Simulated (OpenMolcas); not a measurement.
# Pa⁴⁺ among point charges: CASSCF and CASPT2 levels and susceptibility

How does a field of 6 point charges split the states of Pa⁴⁺, and what χT follows?

Program: OpenMolcas 26.06. Level of theory: state-averaged CASSCF and CASPT2, spin-orbit coupling by RASSI with atomic mean-field integrals. These are calculated values, not measurements, unless marked.

### Step 1. What is computed

| Property | Result |
| --- | --- |
| Species | Pa⁴⁺ (protactinium, Z = 91, 87 electrons) |
| Basis | ANO-RCC-VDZP [8s7p5d3f1g], 84 functions |
| Scalar Hamiltonian | DKH2, point nucleus |
| Inactive shells | 1s 2s 2p 3s 3p 3d 4s 4p 4d 4f 5s 5p 5d 6s 6p |
| Active space | 1 electron in 7 orbitals (5f) |
| Some configurations of this space | 5f |
| Orbitals | optimised for the highest spin of each parity, averaged over all roots |

Outer shells as boxes (Hund's rule):

5f
```
5f [↑ ][  ][  ][  ][  ][  ][  ]
```

The ion sits among 6 point charges of -0.75 e arranged as a trigonal antiprism (D3d), 2.47 Å from the ion, with a polar angle of 51.5° against the regular 54.74°.

Each step is its own input file, run in one work folder so that later steps find the files of earlier ones. Labels, J, g values, rates, χT and fits are worked out afterwards by a script from the matrices that RASSI stores. The input lists half of the charges; inversion (Group=XYZ) makes the rest.

### Step 2. One- and two-electron integrals

Contents of a.inp:

```
&GATEWAY
Coord
1

Pa 0.0 0.0 0.0
Basis=ANO-RCC-VDZP
Group=XYZ
NoMove
AngMom=0.0 0.0 0.0
AMFI
XField
3 Angstrom 0
0.000000 1.931739 1.539248 -0.750000
1.672935 -0.965870 1.539248 -0.750000
1.672935 0.965870 -1.539248 -0.750000
&SEWARD
```

Started as:

```console
$ OMP_NUM_THREADS=1 MOLCAS_MEM=2252 MOLCAS_PROJECT=a pymolcas a.inp > a.log
```

Log:

```text
Basis set label: PA.ANO-RCC...8S7P5D3F1G.

      Electronic valence basis set:
      ------------------
      Associated Effective Charge  91.000000 au
      Associated Actual Charge     91.000000 au
      Nuclear Model: Point charge

      Shell  nPrim  nBasis  Cartesian Spherical Contaminant
         s      27       8        X
         p      24       7        X
         d      18       5                 X
         f      14       3                 X
         g       6       1                 X
                  Relativistic Douglas-Kroll-Hess integrals:
                    - DKH order of Hamiltonian: 2
                    - DKH order of Properties : 0
                  Atomic mean-field integrals
```

### Step 3. CASSCF: doublets of odd parity, 7 roots

Contents of a.inp:

```
&RASSCF
FileOrb=start.orb
Symmetry=2
Spin=2
nActEl=1 0 0
Inactive=21 22
Ras2=0 7
CIRoot=7 7 1
SDav=7
CIMx=300
Iter=120 100
PrWF=0.3
OrbListing=Nothing
MaxOrb=0
>>> COPY $Project.JobIph JOB001
```

Started as:

```console
$ OMP_NUM_THREADS=1 MOLCAS_MEM=2252 MOLCAS_PROJECT=a pymolcas a.inp > a.log
```

start.orb holds the contracted functions of the basis, ordered by shell, or the orbitals of the step before.

Log, shortened:

```text
[...]
      Number of active orbitals                  7
[...]
      Spin quantum number                      0.5
[...]
      Active orbitals                            0   7
[...]
      Number of CSFs                             7
      Number of root(s) required                 7
[...]
      Convergence after  8 iterations
[...]
      Natural orbitals and occupation numbers for root  1
      sym 2:   1.000000  -0.000000   0.000000   0.000000   0.000000   0.000000   0.000000
      Natural orbitals and occupation numbers for root  2
      sym 2:  -0.000000   0.000000   1.000000   0.000000   0.000000  -0.000000  -0.000000
      Natural orbitals and occupation numbers for root  3
      sym 2:   0.000000  -0.000000  -0.000000   0.000000   1.000000   0.000000  -0.000000
::    RASSCF root number  1 Total energy: -27179.28706275
::    RASSCF root number  2 Total energy: -27179.28584718
::    RASSCF root number  3 Total energy: -27179.28316903
::    RASSCF root number  4 Total energy: -27179.28316903
::    RASSCF root number  5 Total energy: -27179.28132046
::    RASSCF root number  6 Total energy: -27179.28060556
::    RASSCF root number  7 Total energy: -27179.28060556
```

### Step 4. State interaction with spin-orbit coupling

Contents of a.inp:

```
&RASSI
NrOfJobIphs=1 7
1 2 3 4 5 6 7
IphNames
JOB001
EJob
SpinOrbit
DIPRint=1.0
SOCoupling=1000.0
Subsets=2
Property=9
'ANGMOM' 1 'ANGMOM' 2 'ANGMOM' 3 'MLTPL  1' 1 'MLTPL  1' 2 'MLTPL  1' 3
'AMFI' 1 'AMFI' 2 'AMFI' 3
SOProperty=3
'ANGMOM' 1 'ANGMOM' 2 'ANGMOM' 3
```

Log, shortened:

```text
SPIN-FREE ENERGIES:
  (Shifted by EMIN (a.u.) =     -27179.2870627530)
 SF State       Relative EMIN(au)   Rel lowest level(eV)    D:o, cm**(-1)      L_eff
     1             0.0000000000        0.0000000000              0.0000         3.0
     2             0.0012155728        0.0330774223            266.7874         3.0
     3             0.0038937203        0.1059535261            854.5728         3.0
     4             0.0038937250        0.1059536541            854.5739         3.0
     5             0.0057422954        0.1562558169           1260.2882         3.0
     6             0.0064571950        0.1757092271           1417.1905         3.0
     7             0.0064571950        0.1757092271           1417.1905         3.0
     Dipole printing threshold changed to   1.00000000E+00
Eigenvalues of complex Hamiltonian:
   -----------------------------------
  (Shifted by EMIN (a.u.) =     -27179.2870627530)
 SO State       Relative EMIN(au)   Rel lowest level(eV)    D:o, cm**(-1)     J-value
     1            -0.0152926529        0.0000000000              0.0000         1.4
     2            -0.0152926529        0.0000000000              0.0000         1.4
     3            -0.0116394068        0.0994098914            801.7948         2.3
     4            -0.0116394068        0.0994098914            801.7948         2.3
     5            -0.0113867029        0.1062863140            857.2569         2.1
     6            -0.0113867029        0.1062863140            857.2569         2.1
     7             0.0132943485        0.7778919388           6274.1216         1.9
     8             0.0132943485        0.7778919388           6274.1216         1.9
     9             0.0163989241        0.8623717438           6955.4972         2.9
    10             0.0163989241        0.8623717438           6955.4972         2.9
    11             0.0175594852        0.8939522191           7210.2109         3.2
[...]
```

Time for these steps: 2.4 s (1 thread, shared host).

States without spin-orbit coupling:

```tsv
state	degeneracy	E (cm-1)	free-ion L (%)
2A2	1	0	F (100)
2A1	1	267	F (100)
2E	2	855	F (100)
2A2	1	1260	F (100)
2E	2	1417	F (100)
```

With spin-orbit coupling:

| E (cm-1) | Degeneracy | Label | 2S+1 | J | abs mJ (%) | g |
| --- | --- | --- | --- | --- | --- | --- |
| 0.0 | 2 | E1/2 | 2 | 2.50 | 5/2 (83) | 0.39 0.39 3.34 |
| 801.8 | 2 | E1/2 | 2 | 2.50 | 1/2 (83) | 0.02 2.18 2.18 |
| 857.3 | 2 | E3/2 | 2 | 2.50 | 3/2 (100) | 0.00 0.00 2.59 |
| 6274 | 2 | E1/2 | 2 | 3.50 | 7/2 (83) | 1.24 1.24 6.74 |
| 6955 | 2 | E1/2 | 2 | 3.50 | 5/2 (45) | 0.54 0.54 1.10 |
| 7210 | 2 | E3/2 | 2 | 3.50 | 3/2 (100) | 0.00 0.00 3.39 |
| 7466 | 2 | E1/2 | 2 | 3.50 | 5/2 (54) | 2.32 2.79 2.79 |

Principal g values are given for doublets only; a zero marks a field direction without first-order Zeeman splitting.

Powder χT (cm³ K/mol): 0.36 at 2 K, 0.36 at 5 K, 0.37 at 10 K, 0.37 at 20 K, 0.39 at 50 K, 0.43 at 100 K, 0.47 at 150 K, 0.50 at 200 K, 0.54 at 250 K, 0.57 at 300 K.

### Step 5. CASPT2: IPEA 0.25, imaginary shift 0.1 (closed shells correlated: 6s 6p)

Contents of a.inp:

```
>>> COPY JOB001 $Project.JobIph
&CASPT2
Multistate=7 1 2 3 4 5 6 7
NoMult
Frozen=20 19
IPEA=0.25
Imaginary=0.1
MaxIter=60
WThr=0.0 0.3 0.05
PrWF=0.5
NoMix
```

Log:

```text
Orbital specifications:
      -----------------------

      Symmetry species                           1   2
                                                ag  au
      Frozen orbitals                           20  19
      Inactive orbitals                          1   3
      Active orbitals                            0   7
      Secondary orbitals                        21  13
      Deleted orbitals                           0   0
      Number of basis functions                 42  42
Type of calculation                        SS-CASPT2
      Fock operator                              state-specific
      IPEA shift                                 0.25
      Real shift                                 0.00
      Imaginary shift                            0.10
      The input orbitals will be transformed to quasi-canonical
Reference energy:      -27179.2870627530
      E2 (Non-variational):      -0.1523993843
      Shift correction:          -0.0001561064
      E2 (Variational):          -0.1525554907
      Total energy:          -27179.4396182438
      Residual norm:              0.0000000877
      Reference weight:           0.95522
      Contributions to the CASPT2 correlation energy
      Active & Virtual Only:         -0.0000000000
      One Inactive Excited:          -0.0326118844
      Two Inactive Excited:          -0.1197874999
Reference energy:      -27179.2858471802
      E2 (Non-variational):      -0.1518075978
      Shift correction:          -0.0001527637
      E2 (Variational):          -0.1519603615
      Total energy:          -27179.4378075417
      Residual norm:              0.0000000868
      Reference weight:           0.95567
      Contributions to the CASPT2 correlation energy
      Active & Virtual Only:          0.0000000000
      One Inactive Excited:          -0.0320535575
      Two Inactive Excited:          -0.1197540403
::    CASPT2 Root  1     Total energy: -27179.43961824
::    CASPT2 Root  2     Total energy: -27179.43780754
::    CASPT2 Root  3     Total energy: -27179.43633473
::    CASPT2 Root  4     Total energy: -27179.43638086
::    CASPT2 Root  5     Total energy: -27179.43351969
::    CASPT2 Root  6     Total energy: -27179.43357439
::    CASPT2 Root  7     Total energy: -27179.43364587
```

This run: 1.8 s of run time, 1 thread, shared host.

SS-CASPT2: lowest energy less the reference's lowest, -0.1526 hartree; reference weights 0.955 to 0.956.

Spin-free states, with their symmetry labels:

```tsv
state	degeneracy	E (cm-1)	free-ion L (%)
2A2	1	0	F (100)
2A1	1	397	F (100)
2E	2	716	F (100)
2E	2	1319	F (100)
2A2	1	1338	F (100)
```

With spin-orbit coupling:

```
E (cm-1)  Degeneracy  Label  2S+1     J  abs mJ (%)               g
       0           2   E1/2     2  2.50    5/2 (78)  0.51 0.51 3.08
     720           2   E3/2     2  2.50   3/2 (100)  0.00 0.00 2.59
     770           2   E1/2     2  2.50    1/2 (78)  0.28 2.06 2.06
    6290           2   E1/2     2  3.50    7/2 (76)  1.80 1.80 6.11
    6900           2   E1/2     2  3.50    5/2 (52)  0.45 0.45 1.18
    7070           2   E3/2     2  3.50   3/2 (100)  0.00 0.00 3.39
    7420           2   E1/2     2  3.50    1/2 (49)  1.56 3.22 3.22
```

Powder χT (cm³ K/mol): 0.31 at 2 K, 0.32 at 5 K, 0.32 at 10 K, 0.33 at 20 K, 0.36 at 50 K, 0.40 at 100 K, 0.45 at 150 K, 0.49 at 200 K, 0.54 at 250 K, 0.58 at 300 K.

### Step 6. The methods side by side

A. CASSCF
B. SS-CASPT2, IPEA 0.25, imaginary shift 0.1 (closed shells correlated: 6s 6p)

```tsv
method	ground state	first state of that spin (cm-1)	first gap with spin-orbit (cm-1)	χT at 300 K
A	2A2	2A1 266.8	801.8	0.57
B	2A2	2A1 397.4	721.6	0.58
```

### Step 7. Outcome

| quantity | value |
| --- | --- |
| method | SS-CASPT2, IPEA 0.25, imaginary shift 0.1 (closed shells correlated: 6s 6p) |
| spin-free ground state | 2A2, 1-fold in its orbital part |
| first state of the same spin within the active space | 2A1 at 397 cm⁻¹ |
| lowest level | 2-fold E1/2, g = 0.51, 0.51, 3.08 |
| next level | 721.6 cm⁻¹ |
| χT at 300 K | 0.58 cm³ K/mol |
| effective moment at 300 K | 2.15 μB |

Cost by method:

```tsv
method	time of its own steps	time with the reference
A. CASSCF	2.4 s	2.4 s
B. SS-CASPT2, IPEA 0.25, imaginary shift 0.1, +6s 6p	1.8 s	4.2 s
```

Times are of one thread on a shared host.

The spin-free ground state (2A2) comes to 100 % from free-ion F terms and keeps the highest spin of the shell. CASPT2 does not keep the components of a term degenerate, and the means are used. This is an electrostatic model: the charges have no orbitals.

Cost: of two timed runs behind this, the shorter took 1.8 s of wall time and the longer 2.4 s, on one thread (processor not recorded).
